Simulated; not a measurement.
# SrZn2Sb2: other elements on the same sites, part 2 of 3

Aim: put other elements on the sites of SrZn2Sb2 (Sb → N), relax each crystal within the symmetry of the start, and see how size, gap and stability follow.

DFT PBEsol, scalar-relativistic, plane waves, PAW. The steps go on from the part before.

### Step 4. Coarse relaxation (SrZn2N2)

Contents of input.yaml:

```yaml
crystal:
  lattice:
    - [3.8855526989, 0.0, 0.0]
    - [-1.9427763494, 3.364987345, 0.0]
    - [0.0, 0.0, 6.6087134221]
  atoms:
    - { symbol: Sr, position: [0.0, 0.0, 0.0] }
    - { symbol: Zn, position: [0.3333333333, 0.6666666667, 0.6341520454] }
    - { symbol: Zn, position: [0.6666666667, 0.3333333333, 0.3658479546] }
    - { symbol: "N", position: [0.3333333333, 0.6666666667, 0.2699683416] }
    - { symbol: "N", position: [0.6666666667, 0.3333333333, 0.7300316584] }
basis:
  ecutwfc: 420
kpoints:
  mp_grid: { grid: [6, 6, 4] }
hamiltonian:
  xc: pbesol
scf:
  occupations: { method: gaussian, width: 0.1 }
output:
  forces: true
  stress: true
  eigenvalues: true
relax:
  adjacent_minimum: "off"
  f_tol: 0.05
  max_steps: 60
  cell: { stress_tol: 0.5 }
```

Command:

```bash
$ dft run input.yaml --threads 1 --pin off --max-ram 2560MiB --backend cpu --events-out ev --progress --plain --runs-dir out
```

Output:

```text
Warning: RAYON_NUM_THREADS=1 ignored (pool sized by the plan → 1); use --threads N
Engine: dft, x86_64-unknown-linux-gnu
Pseudopotentials: kind: paw
Pseudopotential: Sr, paw, valence charge 10, recommended cutoff 420 eV (normal), Sr.paw
Pseudopotential: Zn, paw, valence charge 12, recommended cutoff 420 eV (normal), Zn.paw
Pseudopotential: N, paw, valence charge 5, recommended cutoff 420 eV (normal), N.paw
Functional definition: PBEsol
  exchange = pbesol_x
  correlation = pbesol_c
Crystal: 5 atoms, lattice volume = 86.408 Å³
Basis set: ecut = 420 eV, 1691 PW (Γ), exchange–correlation on 54×54×90 points (8 copies of the dense FFT grid, shifted against one another)
Bands: 27, of which v1, the nominal top of the filled ones, is band 22 counted from 1 (21 counted from 0)
Symmetry: 12 space group operations
Space group: P-3m1 (ITA 164), of the structure as read, at distance tolerance 4.4e-5 Å
k-points: 24 of 144
Non-local potential: Sr, projectors of the file, l = 0: 3, l = 1: 2, l = 2: 2
Non-local potential: Zn, projectors of the file, l = 0: 2, l = 1: 2, l = 2: 3, l = 3: 1
Non-local potential: N, projectors of the file, l = 0: 2, l = 1: 2, l = 2: 1
PAW form: soft (Blöchl's): semilocal exchange-correlation on the pseudo side does not see the compensation charge
PAW frozen core: Sr, regenerated for the run's functional, and the local potential with it (the file was generated under x = pbe(κ = 0.804, μ = 0.2195149727645171), c = pbe(β = 0.06672455060314922))
PAW frozen core: Zn, regenerated for the run's functional, and the local potential with it (the file was generated under x = pbe(κ = 0.804, μ = 0.2195149727645171), c = pbe(β = 0.06672455060314922))
PAW frozen core: N, regenerated for the run's functional, and the local potential with it (the file was generated under x = pbe(κ = 0.804, μ = 0.2195149727645171), c = pbe(β = 0.06672455060314922))
PAW one-centre angular grid: Sr, 110 points (default); XC on 64 Gauss nodes
PAW one-centre angular grid: Zn, 590 points (default); XC on 64 Gauss nodes
PAW one-centre angular grid: N, 110 points (default); XC on 64 Gauss nodes
Initial density: superposition of atomic densities (neutral atoms: chi_scale 0, normalization atom), corrected by the library's trained network
Initial wavefunctions: pseudopotential atomic-orbital guess
Functional: x = pbesol(κ = 0.804, μ = 0.12345679012345678), c = pbesol(β = 0.046)
SCF iter   1: F=—  HF=-10811.306463 eV  |F-HF|=—  |Δ(HF+E_count)|=         —  Δρ=1.23e-2  dr2=1.52e-1  ethr=1.77e-3  ⟨swp⟩=7.3  Hψ=3447  notcnv=0
preconditioner: auto → Resta (q_TF=auto, 2.438 Å⁻¹)  ε∞=6.9  [insulator: Δε(μ)=0.711 eV  Ē_g=10.668 eV  σ=0.100 eV  W_gap=0.67  n_scr=22 (ndim 8)  ℏωp=25.9 eV  f_vac=0.010  D(μ)=0.23/eV (n_scr^D=0)  ε∞_Penn≈6.9]
SCF iter   2: F=—  HF=-10811.273680 eV  |F-HF|=—  |Δ(HF+E_count)|=   3.28e-2  Δρ=2.47e-3  dr2=3.93e-3  ethr=3.46e-4  ⟨swp⟩=2.0  Hψ=1361  notcnv=0  defer=18
SCF iter   3: F=—  HF=-10811.273107 eV  |F-HF|=—  |Δ(HF+E_count)|=   5.73e-4  Δρ=9.44e-4  dr2=8.63e-4  ethr=8.92e-6  ⟨swp⟩=2.0  Hψ=1013  notcnv=0  defer=18
SCF iter   4: F=—  HF=-10811.273095 eV  |F-HF|=—  |Δ(HF+E_count)|=   1.18e-5  Δρ=4.81e-4  dr2=1.78e-4  ethr=1.96e-6  ⟨swp⟩=2.1  Hψ=1016  notcnv=0  defer=18
SCF iter   5: F=—  HF=-10811.273044 eV  |F-HF|=—  |Δ(HF+E_count)|=   5.12e-5  Δρ=2.32e-4  dr2=3.15e-5  ethr=4.05e-7  ⟨swp⟩=2.0  Hψ=1006  notcnv=0  defer=20
SCF iter   6: F=—  HF=-10811.273017 eV  |F-HF|=—  |Δ(HF+E_count)|=   2.68e-5  Δρ=7.22e-5  dr2=6.21e-6  ethr=7.16e-8  ⟨swp⟩=2.0  Hψ=897  notcnv=0  defer=20
SCF iter   7: F=—  HF=-10811.273020 eV  |F-HF|=—  |Δ(HF+E_count)|=   2.93e-6  Δρ=1.59e-5  dr2=3.27e-7  ethr=1.41e-8  ⟨swp⟩=2.0  Hψ=738  notcnv=0  defer=20
SCF iter   8: F=-10811.273021 eV  HF=-10811.273021 eV  |F-HF|=1.24e-8  |Δ(HF+E_count)|=   2.34e-7  Δρ=5.57e-6  dr2=3.07e-8  ethr=2.27e-10  ⟨swp⟩=9.9  Hψ=2955  notcnv=0
SCF 1 converged in 8 iterations: F = -10811.273021 eV  dr2 = 3.07e-8
relax step   1: F+E_penalty+E_count = -10811.27302057 eV  Δ(F+E_penalty+E_count) = +0.000e0 eV  max|allowed force component| = 5.565e-1 eV/Å  Δτ_max = 0.0000 Å  P = -18.463 GPa  Ω = 86.408 Å³  (8 SCF iters, dr2 threshold 1.00e-7 eV, accepted)
Crystal: 5 atoms, lattice volume = 74.914 Å³
Basis set: ecut = 420 eV, 1473 PW (Γ), exchange–correlation on 54×54×90 points (8 copies of the dense FFT grid, shifted against one another)
Initial density: handed on by an earlier stage of this run
Initial wavefunctions: those handed on with the density
iter 1 solved again at ethr=6.86e-4 eV; its pass at ethr=3.10e-3 eV (dr2=3.02e-1 eV) is discarded
SCF iter   1: F=—  HF=-10812.507061 eV  |F-HF|=—  |Δ(HF+E_count)|=         —  Δρ=1.09e-2  dr2=3.02e-1  ethr=6.86e-4  ⟨swp⟩=1.0  Hψ=3998  notcnv=0
preconditioner: auto → Resta (q_TF=auto, 2.497 Å⁻¹)  ε∞=7.3  [insulator: Δε(μ)=0.166 eV  Ē_g=11.119 eV  σ=0.100 eV  W_gap=0.75  n_scr=22 (ndim 8)  ℏωp=27.8 eV  f_vac=0.000  D(μ)=0.11/eV (n_scr^D=0)  ε∞_Penn≈7.3]
SCF iter   2: F=—  HF=-10812.451693 eV  |F-HF|=—  |Δ(HF+E_count)|=   5.54e-2  Δρ=4.58e-3  dr2=7.67e-2  ethr=6.86e-4  ⟨swp⟩=2.2  Hψ=870  notcnv=0
SCF iter   3: F=—  HF=-10812.435536 eV  |F-HF|=—  |Δ(HF+E_count)|=   1.62e-2  Δρ=3.80e-3  dr2=9.60e-3  ethr=1.74e-4  ⟨swp⟩=2.1  Hψ=1275  notcnv=0  defer=12
SCF iter   4: F=—  HF=-10812.431160 eV  |F-HF|=—  |Δ(HF+E_count)|=   4.38e-3  Δρ=9.58e-4  dr2=9.07e-4  ethr=2.18e-5  ⟨swp⟩=2.0  Hψ=1019  notcnv=0  defer=12
SCF iter   5: F=—  HF=-10812.431132 eV  |F-HF|=—  |Δ(HF+E_count)|=   2.85e-5  Δρ=2.94e-4  dr2=9.79e-5  ethr=2.06e-6  ⟨swp⟩=3.0  Hψ=1143  notcnv=0  defer=12
SCF iter   6: F=—  HF=-10812.431166 eV  |F-HF|=—  |Δ(HF+E_count)|=   3.42e-5  Δρ=6.60e-5  dr2=4.03e-6  ethr=2.22e-7  ⟨swp⟩=3.0  Hψ=1158  notcnv=0  defer=12
SCF iter   7: F=-10812.431169 eV  HF=-10812.431169 eV  |F-HF|=1.55e-7  |Δ(HF+E_count)|=   2.62e-6  Δρ=2.46e-5  dr2=4.37e-7  ethr=1.14e-9  ⟨swp⟩=10.8  Hψ=3472  notcnv=0
SCF 2 converged in 7 iterations: F = -10812.431169 eV  dr2 = 4.37e-7
relax step   2: F+E_penalty+E_count = -10812.43116884 eV  Δ(F+E_penalty+E_count) = -1.158e0 eV  max|allowed force component| = 5.960e-1 eV/Å  Δτ_max = 0.0275 Å  P = -12.057 GPa  Ω = 74.914 Å³  energy of the carried Pulay correction = +1.917e-2 eV  (7 SCF iters, dr2 threshold 5.00e-7 eV, accepted)
Crystal: 5 atoms, lattice volume = 65.300 Å³
Basis set: ecut = 420 eV, 1287 PW (Γ), exchange–correlation on 54×54×90 points (8 copies of the dense FFT grid, shifted against one another)
iter 1 solved again at ethr=9.35e-4 eV; its pass at ethr=3.10e-3 eV (dr2=4.11e-1 eV) is discarded
SCF iter   1: F=—  HF=-10812.965935 eV  |F-HF|=—  |Δ(HF+E_count)|=         —  Δρ=1.85e-2  dr2=4.12e-1  ethr=9.35e-4  ⟨swp⟩=1.0  Hψ=4300  notcnv=0
preconditioner: auto → Resta (q_TF=auto, 2.555 Å⁻¹)  ε∞=7.4  [insulator: Δε(μ)=0.677 eV  Ē_g=11.778 eV  σ=0.100 eV  W_gap=1.00  n_scr=22 (ndim 8)  ℏωp=29.8 eV  f_vac=0.000  D(μ)=0.00/eV (n_scr^D=0)  ε∞_Penn≈7.4]
SCF iter   2: F=—  HF=-10812.880065 eV  |F-HF|=—  |Δ(HF+E_count)|=   8.59e-2  Δρ=5.43e-3  dr2=7.03e-2  ethr=9.35e-4  ⟨swp⟩=2.3  Hψ=996  notcnv=0  defer=1
SCF iter   3: F=—  HF=-10812.863464 eV  |F-HF|=—  |Δ(HF+E_count)|=   1.66e-2  Δρ=4.05e-3  dr2=2.29e-2  ethr=1.60e-4  ⟨swp⟩=2.0  Hψ=1258  notcnv=0  defer=11
SCF iter   4: F=—  HF=-10812.858099 eV  |F-HF|=—  |Δ(HF+E_count)|=   5.37e-3  Δρ=1.72e-3  dr2=1.88e-3  ethr=5.21e-5  ⟨swp⟩=2.0  Hψ=1082  notcnv=0  defer=15
SCF iter   5: F=—  HF=-10812.857814 eV  |F-HF|=—  |Δ(HF+E_count)|=   2.84e-4  Δρ=7.62e-4  dr2=5.00e-4  ethr=4.26e-6  ⟨swp⟩=2.0  Hψ=927  notcnv=0  defer=15
SCF iter   6: F=—  HF=-10812.857791 eV  |F-HF|=—  |Δ(HF+E_count)|=   2.36e-5  Δρ=1.51e-4  dr2=1.40e-5  ethr=1.14e-6  ⟨swp⟩=2.4  Hψ=1123  notcnv=0  defer=16
SCF iter   7: F=—  HF=-10812.857801 eV  |F-HF|=—  |Δ(HF+E_count)|=   1.04e-5  Δρ=5.62e-5  dr2=1.65e-6  ethr=3.19e-8  ⟨swp⟩=2.0  Hψ=956  notcnv=0  defer=16
SCF iter   8: F=-10812.857802 eV  HF=-10812.857802 eV  |F-HF|=1.12e-8  |Δ(HF+E_count)|=   4.66e-7  Δρ=7.27e-6  dr2=2.52e-8  ethr=1.14e-9  ⟨swp⟩=11.2  Hψ=3565  notcnv=0
SCF 3 converged in 8 iterations: F = -10812.857802 eV  dr2 = 2.52e-8
relax step   3: F+E_penalty+E_count = -10812.85780165 eV  Δ(F+E_penalty+E_count) = -4.266e-1 eV  max|allowed force component| = 2.746e-1 eV/Å  Δτ_max = 0.0682 Å  P = +1.820 GPa  Ω = 65.300 Å³  energy of the carried Pulay correction = +3.744e-2 eV  (8 SCF iters, dr2 threshold 5.00e-7 eV, accepted)
Crystal: 5 atoms, lattice volume = 66.167 Å³
Basis set: ecut = 420 eV, 1299 PW (Γ), exchange–correlation on 54×54×90 points (8 copies of the dense FFT grid, shifted against one another)
iter 1 solved again at ethr=1.93e-5 eV; its pass at ethr=3.10e-3 eV (dr2=8.51e-3 eV) is discarded
SCF iter   1: F=—  HF=-10812.871198 eV  |F-HF|=—  |Δ(HF+E_count)|=         —  Δρ=3.71e-3  dr2=8.84e-3  ethr=1.93e-5  ⟨swp⟩=2.1  Hψ=3511  notcnv=0
preconditioner: auto → Resta (q_TF=auto, 2.549 Å⁻¹)  ε∞=7.2  [insulator: Δε(μ)=0.569 eV  Ē_g=11.897 eV  σ=0.100 eV  W_gap=1.00  n_scr=22 (ndim 8)  ℏωp=29.6 eV  f_vac=0.000  D(μ)=0.00/eV (n_scr^D=0)  ε∞_Penn≈7.2]
SCF iter   2: F=—  HF=-10812.869188 eV  |F-HF|=—  |Δ(HF+E_count)|=   2.01e-3  Δρ=9.42e-4  dr2=4.48e-4  ethr=1.93e-5  ⟨swp⟩=2.0  Hψ=929  notcnv=0
SCF iter   3: F=—  HF=-10812.869106 eV  |F-HF|=—  |Δ(HF+E_count)|=   8.21e-5  Δρ=5.98e-4  dr2=2.12e-4  ethr=1.02e-6  ⟨swp⟩=2.1  Hψ=998  notcnv=0
SCF iter   4: F=—  HF=-10812.869101 eV  |F-HF|=—  |Δ(HF+E_count)|=   5.03e-6  Δρ=2.92e-4  dr2=4.39e-5  ethr=4.81e-7  ⟨swp⟩=2.0  Hψ=1032  notcnv=0
SCF iter   5: F=—  HF=-10812.869087 eV  |F-HF|=—  |Δ(HF+E_count)|=   1.32e-5  Δρ=9.38e-5  dr2=8.55e-6  ethr=9.97e-8  ⟨swp⟩=2.0  Hψ=968  notcnv=0
SCF iter   6: F=-10812.869088 eV  HF=-10812.869088 eV  |F-HF|=1.02e-7  |Δ(HF+E_count)|=   3.47e-7  Δρ=2.15e-5  dr2=2.51e-7  ethr=1.14e-9  ⟨swp⟩=5.7  Hψ=3601  notcnv=0
SCF 4 converged in 6 iterations: F = -10812.869088 eV  dr2 = 2.51e-7
relax step   4: F+E_penalty+E_count = -10812.86908775 eV  Δ(F+E_penalty+E_count) = -1.129e-2 eV  max|allowed force component| = 6.955e-2 eV/Å  Δτ_max = 0.0253 Å  P = -0.352 GPa  Ω = 66.167 Å³  energy of the carried Pulay correction = +3.570e-2 eV  (6 SCF iters, dr2 threshold 5.00e-7 eV, accepted)
Crystal: 5 atoms, lattice volume = 66.106 Å³
iter 1 solved again at ethr=1.82e-6 eV; its pass at ethr=3.10e-3 eV (dr2=8.02e-4 eV) is discarded
SCF iter   1: F=—  HF=-10812.871222 eV  |F-HF|=—  |Δ(HF+E_count)|=         —  Δρ=1.04e-3  dr2=8.30e-4  ethr=1.82e-6  ⟨swp⟩=2.0  Hψ=4069  notcnv=0
preconditioner: auto → Resta (q_TF=auto, 2.549 Å⁻¹)  ε∞=7.2  [insulator: Δε(μ)=0.586 eV  Ē_g=11.878 eV  σ=0.100 eV  W_gap=1.00  n_scr=22 (ndim 8)  ℏωp=29.6 eV  f_vac=0.000  D(μ)=0.00/eV (n_scr^D=0)  ε∞_Penn≈7.2]
SCF iter   2: F=—  HF=-10812.871040 eV  |F-HF|=—  |Δ(HF+E_count)|=   1.81e-4  Δρ=4.15e-4  dr2=1.27e-4  ethr=1.82e-6  ⟨swp⟩=2.0  Hψ=786  notcnv=0
SCF iter   3: F=—  HF=-10812.871015 eV  |F-HF|=—  |Δ(HF+E_count)|=   2.49e-5  Δρ=1.84e-4  dr2=3.02e-5  ethr=2.88e-7  ⟨swp⟩=2.0  Hψ=941  notcnv=0
SCF iter   4: F=—  HF=-10812.871009 eV  |F-HF|=—  |Δ(HF+E_count)|=   6.69e-6  Δρ=4.78e-5  dr2=1.11e-6  ethr=6.87e-8  ⟨swp⟩=2.1  Hψ=1119  notcnv=0
SCF iter   5: F=—  HF=-10812.871009 eV  |F-HF|=—  |Δ(HF+E_count)|=   9.12e-8  Δρ=3.99e-5  dr2=6.14e-7  ethr=1.14e-9  ⟨swp⟩=9.0  Hψ=4007  notcnv=0
SCF iter   6: F=-10812.871008 eV  HF=-10812.871008 eV  |F-HF|=1.44e-7  |Δ(HF+E_count)|=   2.80e-7  Δρ=1.55e-5  dr2=9.86e-8  ethr=1.14e-9  ⟨swp⟩=5.6  Hψ=2898  notcnv=0
SCF 5 converged in 6 iterations: F = -10812.871008 eV  dr2 = 9.86e-8
relax step   5: F+E_penalty+E_count = -10812.87100830 eV  Δ(F+E_penalty+E_count) = -1.921e-3 eV  max|allowed force component| = 4.343e-2 eV/Å  Δτ_max = 0.0068 Å  P = -0.246 GPa  Ω = 66.106 Å³  energy of the carried Pulay correction = +3.582e-2 eV  (6 SCF iters, dr2 threshold 5.00e-7 eV, accepted)
Crystal: 5 atoms, lattice volume = 65.971 Å³
iter 1 solved again at ethr=1.25e-6 eV; its pass at ethr=3.10e-3 eV (dr2=5.49e-4 eV) is discarded
SCF iter   1: F=—  HF=-10812.871820 eV  |F-HF|=—  |Δ(HF+E_count)|=         —  Δρ=5.51e-4  dr2=5.24e-4  ethr=1.25e-6  ⟨swp⟩=2.0  Hψ=3484  notcnv=0
preconditioner: auto → Resta (q_TF=auto, 2.550 Å⁻¹)  ε∞=7.2  [insulator: Δε(μ)=0.589 eV  Ē_g=11.879 eV  σ=0.100 eV  W_gap=1.00  n_scr=22 (ndim 8)  ℏωp=29.6 eV  f_vac=0.000  D(μ)=0.00/eV (n_scr^D=0)  ε∞_Penn≈7.2]
SCF iter   2: F=—  HF=-10812.871723 eV  |F-HF|=—  |Δ(HF+E_count)|=   9.75e-5  Δρ=2.43e-4  dr2=1.22e-4  ethr=1.19e-6  ⟨swp⟩=2.5  Hψ=945  notcnv=0
SCF iter   3: F=—  HF=-10812.871690 eV  |F-HF|=—  |Δ(HF+E_count)|=   3.23e-5  Δρ=1.74e-4  dr2=2.40e-5  ethr=2.77e-7  ⟨swp⟩=2.0  Hψ=1032  notcnv=0
SCF iter   4: F=—  HF=-10812.871681 eV  |F-HF|=—  |Δ(HF+E_count)|=   8.96e-6  Δρ=4.76e-5  dr2=1.56e-6  ethr=5.46e-8  ⟨swp⟩=2.0  Hψ=1032  notcnv=0
SCF iter   5: F=-10812.871681 eV  HF=-10812.871681 eV  |F-HF|=2.34e-7  |Δ(HF+E_count)|=   8.50e-8  Δρ=2.04e-5  dr2=3.90e-7  ethr=1.14e-9  ⟨swp⟩=8.4  Hψ=3786  notcnv=0
SCF 6 converged in 5 iterations: F = -10812.871681 eV  dr2 = 3.90e-7
relax step   6: F+E_penalty+E_count = -10812.87168090 eV  Δ(F+E_penalty+E_count) = -6.726e-4 eV  max|allowed force component| = 1.258e-2 eV/Å  Δτ_max = 0.0057 Å  P = +0.002 GPa  Ω = 65.971 Å³  energy of the carried Pulay correction = +3.609e-2 eV  (5 SCF iters, dr2 threshold 5.00e-7 eV, accepted)
Basis set: ecut = 420 eV, 1287 PW (Γ), exchange–correlation on 48×48×90 points (8 copies of the dense FFT grid, shifted against one another)
Initial wavefunctions: pseudopotential atomic-orbital guess (no wavefunctions were taken with the density)
iter 1 solved again at ethr=4.23e-6 eV; its pass at ethr=3.10e-3 eV (dr2=1.86e-3 eV) is discarded
SCF iter   1: F=—  HF=-10812.856897 eV  |F-HF|=—  |Δ(HF+E_count)|=         —  Δρ=6.06e-4  dr2=4.57e-5  ethr=4.23e-6  ⟨swp⟩=2.8  Hψ=4873  notcnv=0
preconditioner: auto → Resta (q_TF=auto, 2.550 Å⁻¹)  ε∞=7.2  [insulator: Δε(μ)=0.589 eV  Ē_g=11.886 eV  σ=0.100 eV  W_gap=1.00  n_scr=22 (ndim 8)  ℏωp=29.6 eV  f_vac=0.000  D(μ)=0.00/eV (n_scr^D=0)  ε∞_Penn≈7.2]
SCF iter   2: F=—  HF=-10812.856933 eV  |F-HF|=—  |Δ(HF+E_count)|=   3.61e-5  Δρ=5.33e-4  dr2=7.97e-5  ethr=1.04e-7  ⟨swp⟩=2.0  Hψ=1079  notcnv=0
SCF iter   3: F=—  HF=-10812.856919 eV  |F-HF|=—  |Δ(HF+E_count)|=   1.40e-5  Δρ=1.40e-4  dr2=2.62e-6  ethr=1.04e-7  ⟨swp⟩=2.0  Hψ=1030  notcnv=0
SCF iter   4: F=—  HF=-10812.856916 eV  |F-HF|=—  |Δ(HF+E_count)|=   3.18e-6  Δρ=2.04e-5  dr2=1.93e-7  ethr=5.96e-9  ⟨swp⟩=2.0  Hψ=1080  notcnv=0
SCF iter   5: F=—  HF=-10812.856916 eV  |F-HF|=—  |Δ(HF+E_count)|=   3.12e-7  Δρ=1.40e-5  dr2=5.73e-8  ethr=4.40e-10  ⟨swp⟩=2.0  Hψ=1076  notcnv=0
SCF iter   6: F=-10812.856916 eV  HF=-10812.856916 eV  |F-HF|=2.74e-9  |Δ(HF+E_count)|=   6.71e-8  Δρ=3.74e-6  dr2=2.12e-9  ethr=1.14e-11  ⟨swp⟩=4.3  Hψ=3291  notcnv=0
SCF 7 converged in 6 iterations: F = -10812.856916 eV  dr2 = 2.12e-9
relax step   7: F+E_penalty+E_count = -10812.85691602 eV  Δ(F+E_penalty+E_count) = +1.476e-2 eV  max|allowed force component| = 1.508e-2 eV/Å  Δτ_max = 0.0000 Å  P = -0.266 GPa  Ω = 65.971 Å³  stress off target by 2.82e-1 GPa  SCF on the basis re-selected at this cell (its energy is not comparable with the rows above)  (6 SCF iters)
basis re-selected at this cell: Δ(F+E_penalty+E_count) = +1.476e-2 eV, ΔP = -0.268 GPa vs the last step (what re-selecting the basis moved, of the pressure what is left beyond the Pulay correction that the steps carried, after the strain that the cell walked since its last selection, with what the two solves' SCF thresholds leave and, on support functions, any second-order correction that the steps lacked; it is no measure of the basis error at this ecutwfc). The dense FFT grid was sized anew with the basis: this SCF ran on 24×24×45 points, the steps before it on 27×27×45, so part of this shift can come from that change (see relax.cell in the input reference). This SCF's stress stands 2.82e-1 GPa from its target on what of the cell is left free (relax.cell.stress_tol is 5.00e-1 GPa) and its largest allowed force component is 1.51e-2 eV/Å (relax.f_tol is 5.00e-2 eV/Å): within both
SCF converged after 6 iterations
Free energy (F): -10812.856916 eV
Harris-Foulkes:  -10812.856916 eV  (|F-HF|=2.74e-9)
Internal energy: -10812.856916 eV  (E = F + TS)
E sigma→0 (E₀):  -10812.856916 eV
Entropy (-TS):   -0.000000 eV (-0.000 meV/atom)
Fermi energy:    10.907978 eV
--- Per-component energies (eV) ---
  E_band       = 96.051673
  E_kinetic    = 767.934222
  E_local      = -4316.131099  (includes V_loc(G=0)·N_el)
  E_nonlocal   = 1525.772769
  E_hartree    = 1704.889069
  E_xc         = -564.433381
  E_vxc        = -421.805358  (∫ρ·V_xc dr)
  E_paw        = -6469.378969  (= ΣΔE_a)
  E_vpaw       = -869.494473  (= ΣTr[D̂ρ^β])
  E_aug_tail   = -0.000639  (compensation charges beyond the density's cutoff)
  E_ewald      = -3463.294142
  E_core_change = 1.785255  (= ΣΔE_core)
  E_smearing   = -0.000000  (= −TS)
  E_closure    = -0.000000  (closes the sum)
  Σ components = -10812.856916   (vs F -10812.856916, Δ=0.00e0)
--- Forces (eV/Å), atoms counted from 1 ---
  atom   1  Sr     0.00000000     0.00000000     0.00000000
  atom   2  Zn     0.00000000     0.00000000    -0.01138177
  atom   3  Zn     0.00000000    -0.00000000     0.01138177
  atom   4  N     -0.00000000     0.00000000    -0.01508013
  atom   5  N      0.00000000    -0.00000000     0.01508013
  max |Σ_I F_I| component: 2.78e-17 eV/Å
--- Stress (GPa, compression-positive) ---
       -0.281772      -0.000000       0.000000
       -0.000000      -0.281772      -0.000000
       -0.000000      -0.000000      -0.234026
  P = ⅓ Tr σ = -0.2659 GPa (-2.659 kbar)
--- Band table (eV; the first three rows and the last of 24) ---
  k-point 0: bands = ["-23.2016", "-6.0191", "-4.8960", "-4.8960", "-3.7058", "-1.9047", "3.7817", "3.7817", "3.8867", "3.8867", "4.2426", "4.4269", "4.4269", "4.5675", "4.9041", "4.9041", "5.5228", "9.6204", "9.6204", "10.4764", "10.6080", "10.6080", "11.1968", "13.6651", "14.1111", "15.9517", "15.9517"]
  k-point 1: bands = ["-23.2015", "-6.0872", "-4.8960", "-4.8960", "-3.4184", "-2.1492", "3.7677", "3.7677", "3.9027", "3.9027", "4.0006", "4.4367", "4.4367", "4.6453", "4.8914", "4.8914", "5.8840", "9.6240", "9.7408", "9.7408", "10.4347", "10.4347", "12.1820", "13.4241", "14.2301", "15.8593", "15.8593"]
  k-point 2: bands = ["-23.2015", "-6.1486", "-4.8961", "-4.8961", "-2.8800", "-2.6516", "3.7557", "3.7557", "3.8523", "3.9174", "3.9174", "4.4464", "4.4464", "4.6670", "4.8785", "4.8785", "6.2507", "9.0897", "10.0205", "10.0205", "10.1057", "10.1057", "13.0637", "13.1257", "14.1570", "15.7738", "15.7738"]
  k-point 23: bands = ["-23.0515", "-5.8300", "-5.8300", "-5.2653", "-2.3272", "-2.3272", "4.0178", "4.0178", "4.0647", "4.2468", "4.3080", "4.3998", "4.3998", "4.7444", "4.9572", "4.9572", "6.3527", "6.3527", "6.9131", "8.4248", "8.7907", "8.7907", "14.5849", "14.5849", "16.4522", "16.7525", "16.7525"]
--- Relaxed structure (6 steps of the walk, 6 accepted, 1 SCFs on fresh bases) ---
  F+E_penalty+E_count = -10812.85691602 eV   max|allowed force component| = 1.508e-2 eV/Å   (the final SCF, on the basis selected at the relaxed cell)
  cell:  # Å, volume = 65.9709 Å³
    - [3.5088117336550617, -2.606849378102608e-11, -4.0029805495474375e-17]
    - [-1.754405866804955, 3.038720098455235, 6.004470824346909e-17]
    - [-6.808439708828226e-17, 7.86170899747523e-17, 6.1873108007601605]
  atoms:
    - { symbol: Sr, position: [-2.9199565604468882e-34, -5.11293874417048e-34, 1.574942078900656e-19] }
    - { symbol: Zn, position: [0.33333333333333337, 0.6666666666666666, 0.6298372737354874] }
    - { symbol: Zn, position: [0.6666666666666665, 0.33333333333333326, 0.37016272626451274] }
    - { symbol: N, position: [0.33333333333333337, 0.6666666666666666, 0.2755684304547131] }
    - { symbol: N, position: [0.6666666666666665, 0.33333333333333326, 0.7244315695452869] }
```

It took 11 s on 1 thread of AMD EPYC 9R45 (Zen 5), shared host; peak memory 0.43 GiB.

The steps of the relaxation:

```
step  E - E(step 1) (eV/cell)  largest force component (eV/Å)  pressure (GPa)  volume (Å³)
   1                   0.0000                          0.5565          -18.46        86.41
   2                  -1.1581                          0.5960          -12.06        74.91
   3                  -1.5848                          0.2746            1.82        65.30
   4                  -1.5961                          0.0695           -0.35        66.17
   5                  -1.5980                          0.0434           -0.25        66.11
   6                  -1.5987                          0.0126            0.00        65.97
   7                  -1.5839                          0.0151           -0.27        65.97
```

Step 1 is the start. Step 7 repeats the geometry before it on a plane-wave basis chosen anew for that cell, so its energy need not be comparable with the rows above.

|  | before | after | change |
| --- | --- | --- | --- |
| a (Å) | 3.886 | 3.509 | -9.7 % |
| b (Å) | 3.886 | 3.509 | -9.7 % |
| c (Å) | 6.609 | 6.187 | -6.4 % |
| volume (Å³/atom) | 17.28 | 13.19 | -23.7 % |
| shortest distance (Å) | 2.331 | 2.109 | -9.5 % |
| space group (0.01 Å) | P-3m1 | P-3m1 | same |

The run keeps the 12 symmetry operations of the start, so it could not have lowered the symmetry.

(Continued in part 3 of 3.)
